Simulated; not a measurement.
**Ionisation energy and size from Hf to Au**

Aim: how ionisation energy and size change along these elements, and how far this level of theory lands from NIST. Each species and its ion are run in their NIST ground configurations.

Method: scalar-relativistic Kohn-Sham, BLYP, spin-polarised, spherical densities, finite nucleus; open shells are filled with parallel spins first. Code: a radial shooting solver on a logarithmic mesh, Libxc functionals.

### Step 1. What is computed

| Item | Value |
| --- | --- |
| species | Hf, Ta, W, Re, Os, Ir, Pt, Au |
| runs | 16, each species and its next ion |

### Step 2. Hf, [Xe] 4f14 5d2 6s2

The run's settings:

```text
Z 72
configuration [Xe] 4f14 5d2 6s2
relativity scalar-relativistic
functional b88,lyp
spin polarised
nucleus finite rms 5.347 fm
c 137.035999084
```

### Step 3. Hf⁺, [Xe] 4f14 5d1 6s2

The run's settings:

```text
Z 72
configuration [Xe] 4f14 5d1 6s2
relativity scalar-relativistic
functional b88,lyp
spin polarised
nucleus finite rms 5.347 fm
c 137.035999084
```

### Step 4. Ta, [Xe] 4f14 5d3 6s2

The run's settings:

```text
Z 73
configuration [Xe] 4f14 5d3 6s2
relativity scalar-relativistic
functional b88,lyp
spin polarised
nucleus finite rms 5.3507 fm
c 137.035999084
```

### Step 5. Ta⁺, [Xe] 4f14 5d3 6s1

The run's settings:

```text
Z 73
configuration [Xe] 4f14 5d3 6s1
relativity scalar-relativistic
functional b88,lyp
spin polarised
nucleus finite rms 5.3507 fm
c 137.035999084
```

### Step 6. W, [Xe] 4f14 5d4 6s2

The run's settings:

```text
Z 74
configuration [Xe] 4f14 5d4 6s2
relativity scalar-relativistic
functional b88,lyp
spin polarised
nucleus finite rms 5.3658 fm
c 137.035999084
```

### Step 7. W⁺, [Xe] 4f14 5d4 6s1

The run's settings:

```text
Z 74
configuration [Xe] 4f14 5d4 6s1
relativity scalar-relativistic
functional b88,lyp
spin polarised
nucleus finite rms 5.3658 fm
c 137.035999084
```

### Step 8. Re, [Xe] 4f14 5d5 6s2

The run's settings:

```text
Z 75
configuration [Xe] 4f14 5d5 6s2
relativity scalar-relativistic
functional b88,lyp
spin polarised
nucleus finite rms 5.3698 fm
c 137.035999084
```

### Step 9. Re⁺, [Xe] 4f14 5d5 6s1

The run's settings:

```text
Z 75
configuration [Xe] 4f14 5d5 6s1
relativity scalar-relativistic
functional b88,lyp
spin polarised
nucleus finite rms 5.3698 fm
c 137.035999084
```

### Step 10. Os, [Xe] 4f14 5d6 6s2

The run's settings:

```text
Z 76
configuration [Xe] 4f14 5d6 6s2
relativity scalar-relativistic
functional b88,lyp
spin polarised
nucleus finite rms 5.4126 fm
c 137.035999084
```

### Step 11. Os⁺, [Xe] 4f14 5d6 6s1

The run's settings:

```text
Z 76
configuration [Xe] 4f14 5d6 6s1
relativity scalar-relativistic
functional b88,lyp
spin polarised
nucleus finite rms 5.4126 fm
c 137.035999084
```

### Step 12. Ir, [Xe] 4f14 5d7 6s2

The run's settings:

```text
Z 77
configuration [Xe] 4f14 5d7 6s2
relativity scalar-relativistic
functional b88,lyp
spin polarised
nucleus finite rms 5.4032 fm
c 137.035999084
```

### Step 13. Ir⁺, [Xe] 4f14 5d7 6s1

The run's settings:

```text
Z 77
configuration [Xe] 4f14 5d7 6s1
relativity scalar-relativistic
functional b88,lyp
spin polarised
nucleus finite rms 5.4032 fm
c 137.035999084
```

### Step 14. Pt, [Xe] 4f14 5d9 6s1

The run's settings:

```text
Z 78
configuration [Xe] 4f14 5d9 6s1
relativity scalar-relativistic
functional b88,lyp
spin polarised
nucleus finite rms 5.427 fm
c 137.035999084
```

### Step 15. Pt⁺, [Xe] 4f14 5d9

The run's settings:

```text
Z 78
configuration [Xe] 4f14 5d9
relativity scalar-relativistic
functional b88,lyp
spin polarised
nucleus finite rms 5.427 fm
c 137.035999084
```

### Step 16. Au, [Xe] 4f14 5d10 6s1

The run's settings:

```text
Z 79
configuration [Xe] 4f14 5d10 6s1
relativity scalar-relativistic
functional b88,lyp
spin polarised
nucleus finite rms 5.4371 fm
c 137.035999084
```

### Step 17. Au⁺, [Xe] 4f14 5d10

The run's settings:

```text
Z 79
configuration [Xe] 4f14 5d10
relativity scalar-relativistic
functional b88,lyp
spin polarised
nucleus finite rms 5.4371 fm
c 137.035999084
```

What does the calculation give? Wanted: for each run, species; configuration; Δ-SCF; NIST; −ε(HOMO); its level; widest level; its <r>.

**Answer**, as computed:

```csv
species,configuration,Δ-SCF (eV),NIST (eV),−ε(HOMO) (eV),its level,widest level,its <r> (bohr)
Hf,[Xe] 4f14 5d2 6s2,6.680,6.825 (exp.),2.874,5d,6s,3.52
Ta,[Xe] 4f14 5d3 6s2,7.615,7.550 (exp.),3.943,5d,6s,3.41
W,[Xe] 4f14 5d4 6s2,7.856,7.864 (exp.),4.875,6s,6s,3.32
Re,[Xe] 4f14 5d5 6s2,8.067,7.834 (exp.),4.982,6s,6s,3.23
Os,[Xe] 4f14 5d6 6s2,8.661,8.438 (exp.),4.812,5d,6s,3.10
Ir,[Xe] 4f14 5d7 6s2,9.186,8.967 (exp.),5.824,6s,6s,2.98
Pt,[Xe] 4f14 5d9 6s1,9.481,8.959 (exp.),5.568,5d,6s,2.91
Au,[Xe] 4f14 5d10 6s1,9.593,9.226 (exp.),6.002,6s,6s,2.86
```

Reference values: NIST Atomic Spectra Database (exp. measured, semi-emp. semi-empirical, theory a theoretical value adopted there). By these runs, which need not match the measured order, Au holds its electron most tightly (9.593 eV) and Hf least (6.680 eV); the widest outer orbital is the 6s of Hf. The Δ-SCF values miss the measured or semi-empirical entries by +2.1 % in the signed mean; the largest miss is +5.8 % (Pt). For Hf, Ta, Os, Pt the highest level isn't the widest one, so −ε(HOMO) and <r> belong to different orbitals, and Δ-SCF follows the ion's typed configuration. Open shells are spherical and high-spin; term and fine-structure splittings are not resolved. Spin-orbit splitting is averaged out at the scalar-relativistic level.

**Sources of the measured values.**

NIST Atomic Spectra Database reports: ionisation energy of Hf 6.82507 eV; ionisation energy of Ta 7.54957 eV; ionisation energy of W 7.86403 eV; ionisation energy of Re 7.83352 eV; ionisation energy of Os 8.43823 eV; ionisation energy of Ir 8.96702 eV; ionisation energy of Pt 8.95883 eV; ionisation energy of Au 9.22555 eV.

Time and hardware: 16 timed runs behind this took 0.23 to 0.26 s of wall time each (median 0.25 s), on one thread (processor not recorded).
